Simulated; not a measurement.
# Pb: stress in a strained cell

Pb is deformed so: equal xx and yy strain of -2 %. What stress and forces result, by LAPW, PAW and all-electron datasets made for the crystal?

Computed with an electronic-structure code (DFT PBE, scalar-relativistic, unless a step's input says otherwise).

## Step 1: The system as given

The structure is cubic, space group Fd-3m (No. 227). Conventional cell: a = 6.878 Å, b = 6.878 Å, c = 6.878 Å, α = 90.00°, β = 90.00°, γ = 90.00°. Around Pb (site symmetry -43m) lie 4 Pb at 2.98 Å.

Coordinates:

```xyz
2
Lattice="0.0000 3.4390 3.4390 3.4390 0.0000 3.4390 3.4390 3.4390 0.0000" Properties=species:S:1:pos:R:3 pbc="T T T"
Pb    0.0000    0.0000    0.0000
Pb    1.7195    1.7195    1.7195
```

Atoms are numbered in the order of the input: Pb1, Pb2.

## Step 2: The deformed structure

Space group Fd-3m before, I4_1/amd after.

## Step 3: LAPW, all electrons

File input.yaml:

```yaml
crystal:
  lattice:
    - [0.0, 3.3702200544, 3.4390000555]
    - [3.3702200544, 0.0, 3.4390000555]
    - [3.3702200544, 3.3702200544, 0.0]
  atoms:
    - { symbol: Pb, position: [0.0, 0.0, 0.0] }
    - { symbol: Pb, position: [0.25, 0.25, 0.25] }
kpoints:
  mp_grid: { grid: [8, 8, 8] }
  band_path:
    path:
      - [0.0, 0.0, 0.0]
      - [0.0, 0.5, 0.5]
      - [0.25, 0.75, 0.5]
      - [0.0, 0.5, 0.0]
      - [0.0, 0.0, 0.0]
      - [0.5, 0.5, 0.0]
      - [0.37005, 0.62995, 0.0]
      - [-0.37005, 0.37005, 0.0]
      - [0.0, 0.0, 0.0]
    npoints: 5
scf:
  occupations: { method: fermi_dirac, width: 0.05 }
hamiltonian:
  xc: pbe
  pseudopotentials: { kind: all_electron, lapw: { basis_error: 0.00025 } }
output:
  forces: true
  stress: true
  eigenvalues: true
```

Command:

```bash
$ dft run input.yaml --threads 1 --pin off --max-ram 3072MiB --backend cpu --events-out ev --progress --plain --runs-dir out
```

The program printed, shortened:

```text
LAPW: plane waves up to 8.499 Å⁻¹, error target 2.5e-4 eV per atom; small_component_spin mean_spin; Pb in spheres of 1.469 Å, 36 of its electrons in bands, Dirac shells []
[...]
Pseudopotentials: kind: all_electron
Pseudopotential: Pb, LAPW, valence charge 36, Koelling and Harmon's equation, gaussian nucleus
Functional definition: PBE
[...]
Crystal: 2 atoms, lattice volume = 78.123 Å³
Basis set: ecut = 275.2247681027791 eV, 837 PW (Γ), exchange–correlation at level 2
Bands: 44, of which v1, the nominal top of the filled ones, is band 36 counted from 1 (35 counted from 0)
Symmetry: 16 space group operations
Space group: I41/amd (ITA 141), of the structure as read, at distance tolerance 4.3e-5 Å
k-points: 59 of 512
[...]
SCF iter   1: F=—  HF=-1136132.593129 eV  |F-HF|=—  |Δ(HF+E_count)|=         —  Δρ=1.16e-2  dr2=1.55e-1  ethr=2.14e-4  ⟨swp⟩=2.9  Hψ=15920  notcnv=0
[...]
the basis was enlarged: its passes take 221.0 KiB over the memory plan, 1 of 1 planned eigensolver slots
[...]
SCF iter   7: F=-1136132.572348 eV  HF=-1136132.572348 eV  |F-HF|=1.40e-9  |Δ(HF+E_count)|=   1.38e-6  Δρ=2.48e-6  dr2=4.36e-9  ethr=4.61e-10  ⟨swp⟩=3.0  Hψ=7519  notcnv=0
[...]
NSCF: frozen V_eff on 41 k-points
SCF converged after 7 iterations
Free energy (F): -1136132.572348 eV
[...]
E sigma→0 (E₀):  -1136132.570581 eV
Entropy (-TS):   -0.003535 eV (-1.767 meV/atom)
Fermi energy:    11.262737 eV
[...]
--- Forces (eV/Å), atoms counted from 1 ---
  atom   1  Pb     0.00000000     0.00000000    -0.00000000
  atom   2  Pb    -0.00000000     0.00000000     0.00000000
[...]
--- Stress (GPa, compression-positive) ---
        4.007454       0.000000      -0.000000
        0.000000       4.007454      -0.000000
       -0.000000      -0.000000       3.889038
  P = ⅓ Tr σ = 3.9680 GPa (39.680 kbar)
--- Band table (eV; the first three rows and the last of 59) ---
[...]
```

Run time: 95 s. Hardware: 1 thread of Arm Neoverse N1, shared host; peak memory 0.5 GiB.

Result: pressure 3.97 GPa; no gap.

## Step 4: PAW on the default files

File input.yaml:

```yaml
crystal:
  lattice:
    - [0.0, 3.3702200544, 3.4390000555]
    - [3.3702200544, 0.0, 3.4390000555]
    - [3.3702200544, 3.3702200544, 0.0]
  atoms:
    - { symbol: Pb, position: [0.0, 0.0, 0.0] }
    - { symbol: Pb, position: [0.25, 0.25, 0.25] }
kpoints:
  mp_grid: { grid: [8, 8, 8] }
scf:
  occupations: { method: fermi_dirac, width: 0.05 }
hamiltonian:
  xc: pbe
  pseudopotentials: { kind: paw }
output:
  forces: true
  stress: true
  eigenvalues: true
  efg: { contact_densities: true }
  write_density: true
  write_potential: true
  elf: true
  volumetric_format: npy
```

Command:

```bash
$ dft run input.yaml --threads 1 --pin off --max-ram 3072MiB --backend cpu --events-out ev --progress --plain --runs-dir out
```

The program printed:

```text
Pb: output.efg is read without spin–orbit coupling, which moves field gradients at and beside such atoms by some per cent and up to a factor of two; PAW files take it under magnetization.noncollinear and magnetization.spin_orbit
Engine: dft
Pseudopotentials: kind: paw
Pseudopotential: Pb, paw, valence charge 14, recommended cutoff 420 eV (normal)
[... 1 set-up line as earlier in the session ...]
  parameter kappa = 0.804
  parameter beta = 0.06672455060314922
  exchange = pbe_x(kappa = kappa, mu = beta*pi^2/3)
  correlation = pbe_c(beta = beta)
Crystal: 2 atoms, lattice volume = 78.123 Å³
Basis set: ecut = 420 eV, 1483 PW (Γ), exchange–correlation on 72×72×64 points (8 copies of the dense FFT grid, shifted against one another)
Bands: 18, of which v1, the nominal top of the filled ones, is band 14 counted from 1 (13 counted from 0)
[... 2 set-up lines as earlier in the session ...]
k-points: 59 of 512
Non-local potential: Pb, projectors of the file, l = 0: 2, l = 1: 2, l = 2: 2, l = 3: 2
PAW form: soft (Blöchl's): semilocal exchange-correlation on the pseudo side does not see the compensation charge
PAW one-centre angular grid: Pb, 590 points (default); XC on 64 Gauss nodes
Initial density: superposition of atomic densities (neutral atoms: chi_scale 0, normalization atom), corrected by the library's trained network
Initial wavefunctions: pseudopotential atomic-orbital guess
Functional: x = pbe(κ = 0.804, μ = 0.2195149727645171), c = pbe(β = 0.06672455060314922)
SCF iter   1: F=—  HF=-23812.206028 eV  |F-HF|=—  |Δ(HF+E_count)|=         —  Δρ=9.93e-4  dr2=6.94e-4  ethr=1.77e-3  ⟨swp⟩=6.4  Hψ=5629  notcnv=0
preconditioner: auto → Kerker (q_TF=auto, 2.299 Å⁻¹)  [metal: Δε(μ)=0.027 eV  Ē_g=16.912 eV  σ=0.050 eV  W_gap=0.14  n_scr=14 (ndim 8)  ℏωp=22.2 eV  f_vac=0.106  D(μ)=0.46/eV (n_scr^D=0)]
SCF iter   2: F=—  HF=-23812.204410 eV  |F-HF|=—  |Δ(HF+E_count)|=   1.62e-3  Δρ=6.13e-4  dr2=4.24e-4  ethr=2.48e-6  ⟨swp⟩=2.3  Hψ=2420  notcnv=0
SCF iter   3: F=—  HF=-23812.204715 eV  |F-HF|=—  |Δ(HF+E_count)|=   3.05e-4  Δρ=4.10e-4  dr2=9.49e-5  ethr=1.52e-6  ⟨swp⟩=2.0  Hψ=1892  notcnv=0
SCF iter   4: F=—  HF=-23812.204714 eV  |F-HF|=—  |Δ(HF+E_count)|=   1.40e-6  Δρ=2.32e-4  dr2=3.89e-5  ethr=3.39e-7  ⟨swp⟩=1.8  Hψ=1195  notcnv=0
SCF iter   5: F=—  HF=-23812.204734 eV  |F-HF|=—  |Δ(HF+E_count)|=   2.06e-5  Δρ=1.02e-4  dr2=8.89e-6  ethr=1.39e-7  ⟨swp⟩=2.0  Hψ=1881  notcnv=0
SCF iter   6: F=—  HF=-23812.204739 eV  |F-HF|=—  |Δ(HF+E_count)|=   4.40e-6  Δρ=5.57e-5  dr2=2.03e-6  ethr=3.17e-8  ⟨swp⟩=2.0  Hψ=1297  notcnv=0
SCF iter   7: F=-23812.204738 eV  HF=-23812.204738 eV  |F-HF|=2.85e-8  |Δ(HF+E_count)|=   3.14e-7  Δρ=8.95e-6  dr2=5.16e-8  ethr=3.57e-10  ⟨swp⟩=8.5  Hψ=8442  notcnv=0
SCF 1 converged in 7 iterations: F = -23812.204738 eV  dr2 = 5.16e-8
SCF converged after 7 iterations
Free energy (F): -23812.204738 eV
Harris-Foulkes:  -23812.204738 eV  (|F-HF|=2.85e-8)
Internal energy: -23812.201203 eV  (E = F + TS)
E sigma→0 (E₀):  -23812.202971 eV
Entropy (-TS):   -0.003535 eV (-1.768 meV/atom)
Fermi energy:    7.607303 eV
--- Per-component energies (eV) ---
  E_band       = -168.567552
  E_kinetic    = 582.153430
  E_local      = -2685.283805  (includes V_loc(G=0)·N_el)
  E_nonlocal   = 699.702098
  E_hartree    = 1088.521238
  E_xc         = -440.211432
  E_vxc        = -263.613093  (∫ρ·V_xc dr)
  E_paw        = -20816.542613  (= ΣΔE_a)
  E_vpaw       = -678.582218  (= ΣTr[D̂ρ^β])
  E_aug_tail   = 0.000098  (compensation charges beyond the density's cutoff)
  E_ewald      = -2240.540217
  E_smearing   = -0.003535  (= −TS)
  E_closure    = -0.000000  (closes the sum)
  Σ components = -23812.204738   (vs F -23812.204738, Δ=0.00e0)
--- Forces (eV/Å), atoms counted from 1 ---
  atom   1  Pb    -0.00000000     0.00000000    -0.00000000
  atom   2  Pb     0.00000000     0.00000000     0.00000000
  max |Σ_I F_I| component: 0.00e0 eV/Å
--- Stress (GPa, compression-positive) ---
        3.998726       0.000000      -0.000000
        0.000000       3.998726      -0.000000
       -0.000000      -0.000000       3.879756
  P = ⅓ Tr σ = 3.9591 GPa (39.591 kbar)
--- PAW observables at the nuclei: V_zz in 10²¹ V/m², potentials from the cell's mean, atoms counted from 1 ---
  atom   1  Pb V_zz =    -1.829607   η = 0.0000   by run symmetry: allowed
            electrostatic potential = -17477.665630 V   contact ρ = 16532220.383525 e/Å³
  atom   2  Pb V_zz =    -1.829607   η = 0.0000   by run symmetry: allowed
            electrostatic potential = -17477.665630 V   contact ρ = 16532220.383525 e/Å³
--- Band table (eV; the first three rows and the last of 59) ---
  k-point 0: bands = ["-9.7367", "-9.7367", "-9.7236", "-9.6525", "-9.6457", "-9.1842", "-9.1672", "-9.1672", "-9.1450", "-9.1354", "-3.8150", "3.8809", "7.8892", "8.0252", "8.0252", "9.9738", "9.9738", "10.0616"]
  k-point 1: bands = ["-9.7537", "-9.7464", "-9.7278", "-9.6268", "-9.6219", "-9.2046", "-9.1995", "-9.1800", "-9.1171", "-9.1162", "-3.6741", "3.3370", "7.6224", "7.7080", "7.7455", "10.2836", "10.3250", "10.4195"]
  k-point 2: bands = ["-9.7766", "-9.7665", "-9.7196", "-9.5879", "-9.5847", "-9.2342", "-9.2332", "-9.2052", "-9.0970", "-9.0892", "-3.2730", "2.1528", "7.1208", "7.1797", "7.2833", "10.8701", "10.8764", "11.5533"]
  k-point 58: bands = ["-9.8152", "-9.8152", "-9.6358", "-9.6358", "-9.3942", "-9.3942", "-9.2622", "-9.2622", "-9.0350", "-9.0350", "-1.0478", "-1.0478", "5.5408", "5.5408", "8.4788", "8.4788", "14.9639", "14.9639"]
```

Wall time 17 s (1 thread of Arm Neoverse N1, shared host); peak memory 0.42 GiB.

Read from it: pressure 3.96 GPa; no gap; Vzz Pb1 -1.83 (η = 0.00) (10²¹ V/m²).

The fields are shown in the conventional cell of this run's space group, carried over from its grid by interpolation.

Density in a lattice plane of the grid's cell (edges 4.77 and 6.88 Å, at 0.000 of the third edge), which holds Pb.

Values in e/Å³, 12 rows by 8 columns:
```
 3.59  1.35  0.33  0.29  0.39  0.29  0.33  1.35
 0.39  0.29  0.33  1.36  3.59  1.36  0.33  0.29
 0.08  0.10  0.35  3.32 10.41  3.32  0.35  0.10
 0.03  0.05  0.20  1.36  3.59  1.36  0.20  0.05
 0.01  0.02  0.07  0.23  0.39  0.23  0.07  0.02
 0.01  0.01  0.03  0.06  0.08  0.06  0.03  0.01
 0.01  0.01  0.02  0.02  0.03  0.02  0.02  0.01
 0.03  0.02  0.02  0.01  0.01  0.01  0.02  0.02
 0.08  0.06  0.03  0.01  0.01  0.01  0.03  0.06
 0.39  0.23  0.07  0.02  0.01  0.02  0.07  0.23
 3.59  1.36  0.20  0.05  0.03  0.05  0.20  1.36
10.42  3.32  0.35  0.10  0.08  0.10  0.35  3.32
```
Columns run along the first of these edges and rows up along the second, over one cell in 8 and 12 even steps from the bottom left corner. Atoms in the plane (fractional): Pb at (0.00, 0.00), Pb at (0.50, 0.75).

ELF in the same plane.

Ten even steps from '0' (0.00) to '9' (0.42):
```
0268899888998862
6788998898899887
9889988767889988
8899886202688998
6678894000498876
3357997202799753
1136999868999631
0024789999987420
0012468888864210
0001235666532100
0000012232210000
0000000111000000
1100000000000001
3221000000000122
6653210000012356
8886421000124688
9998742000247899
6899963111369998
0279975333579972
0049887666788940
```
Columns run along the first of these edges and rows up along the second, over one cell in 16 and 20 even steps from the bottom left corner. Atoms in the plane (fractional): Pb at (0.00, 0.00), Pb at (0.50, 0.75).

Both are smooth fields of the valence electrons: close to the nuclei they are not physical.

## Step 5: Datasets made for this crystal

Edit input.yaml of step 4 so:

```diff
@@ -14,3 +14,3 @@
   xc: pbe
-  pseudopotentials: { kind: paw }
+  pseudopotentials: { kind: all_electron, datasets: crystal }
 output:
@@ -20,5 +20 @@
   efg: { contact_densities: true }
-  write_density: true
-  write_potential: true
-  elf: true
-  volumetric_format: npy
```

Command:

```bash
$ dft run input.yaml --threads 1 --pin off --max-ram 3072MiB --backend cpu --events-out ev --progress --plain --runs-dir out
```

The program printed, shortened:

```text
[...]
band count auto-derived: 19 (N_el = 28.0; filled up to band 14; 18 by the electrons, moments and atoms)
Pb: output.efg is read without spin–orbit coupling, which moves field gradients at and beside such atoms by some per cent and up to a factor of two; PAW files take it under magnetization.noncollinear and magnetization.spin_orbit
[...]
[... 1 set-up line as earlier in the session ...]
Pseudopotential: Pb, paw, valence charge 14, recommended cutoff 240 eV (normal), Koelling and Harmon's equation, gaussian nucleus
[... 1 set-up line as earlier in the session ...]
[...]
Crystal: 2 atoms, lattice volume = 78.123 Å³
Basis set: ecut = 240 eV, 645 PW (Γ), exchange–correlation on 50×50×50 points (8 copies of the dense FFT grid, shifted against one another)
Bands: 19, of which v1, the nominal top of the filled ones, is band 14 counted from 1 (13 counted from 0)
[... 1 set-up line as earlier in the session ...]
[...]
  atom   1  Pb     0.00000000     0.00000000    -0.00000000
  atom   2  Pb     0.00000000     0.00000000     0.00000000
[...]
--- Stress (GPa, compression-positive) ---
        4.007809       0.000000      -0.000000
        0.000000       4.007809      -0.000000
       -0.000000      -0.000000       3.889602
  P = ⅓ Tr σ = 3.9684 GPa (39.684 kbar)
--- PAW observables at the nuclei: V_zz in 10²¹ V/m², potentials from the cell's mean, atoms counted from 1 ---
  atom   1  Pb V_zz =    -1.852782   η = -0.0000   by run symmetry: allowed
            electrostatic potential = -17477.621427 V   contact ρ = 16521059.759115 e/Å³
  atom   2  Pb V_zz =    -1.852782   η = 0.0000   by run symmetry: allowed
            electrostatic potential = -17477.621427 V   contact ρ = 16521059.759115 e/Å³
--- Band table (eV; the first three rows and the last of 59) ---
  k-point 0: bands = ["-6.0826", "-6.0826", "-6.0693", "-5.9984", "-5.9913", "-5.5300", "-5.5133", "-5.5133", "-5.4907", "-5.4814", "-0.1602", "7.5346", "11.5445", "11.6805", "11.6805", "13.6293", "13.6293"]
[...]
```

It took 15 s on 1 thread of Arm Neoverse N1, shared host; peak memory 0.4 GiB.

Read from it: pressure 3.97 GPa; no gap; Vzz Pb1 -1.85 (η = 0.00) (10²¹ V/m²).

## Step 6: Side by side

Stress (GPa, compression positive):

```
          method    xx    yy    zz    yz    xz    xy
            LAPW  4.01  4.01  3.89  0.00  0.00  0.00
             PAW  4.00  4.00  3.88  0.00  0.00  0.00
crystal datasets  4.01  4.01  3.89  0.00  0.00  0.00
```

| method | pressure (GPa) | Vzz Pb1 (10²¹ V/m²) | SCF cycles, all passes |
| --- | --- | --- | --- |
| LAPW | 3.97 | – | 7 |
| PAW | 3.96 | -1.83 | 7 |
| crystal datasets | 3.97 | -1.85 | 8 |

## Step 7: What came out

| quantity | value |
| --- | --- |
| pressure | LAPW 3.97, PAW 3.96, crystal datasets 3.97 GPa |
| largest shear or deviatoric stress (LAPW) | 0.08 GPa |

What this shows: The largest part of the stress beyond the pressure is 0.08 GPa in size, in the zz component; the atoms are carried along and not relaxed. No run of the undeformed cell stands beside it, so the pressure holds what the given cell had before the change. PAW: stress within 0.01 GPa of LAPW. Crystal datasets: stress within 0.01 GPa of LAPW. Spin-orbit coupling is left out, though the cell holds Pb; in elements this heavy it can shift bands and gaps by tenths of an eV.
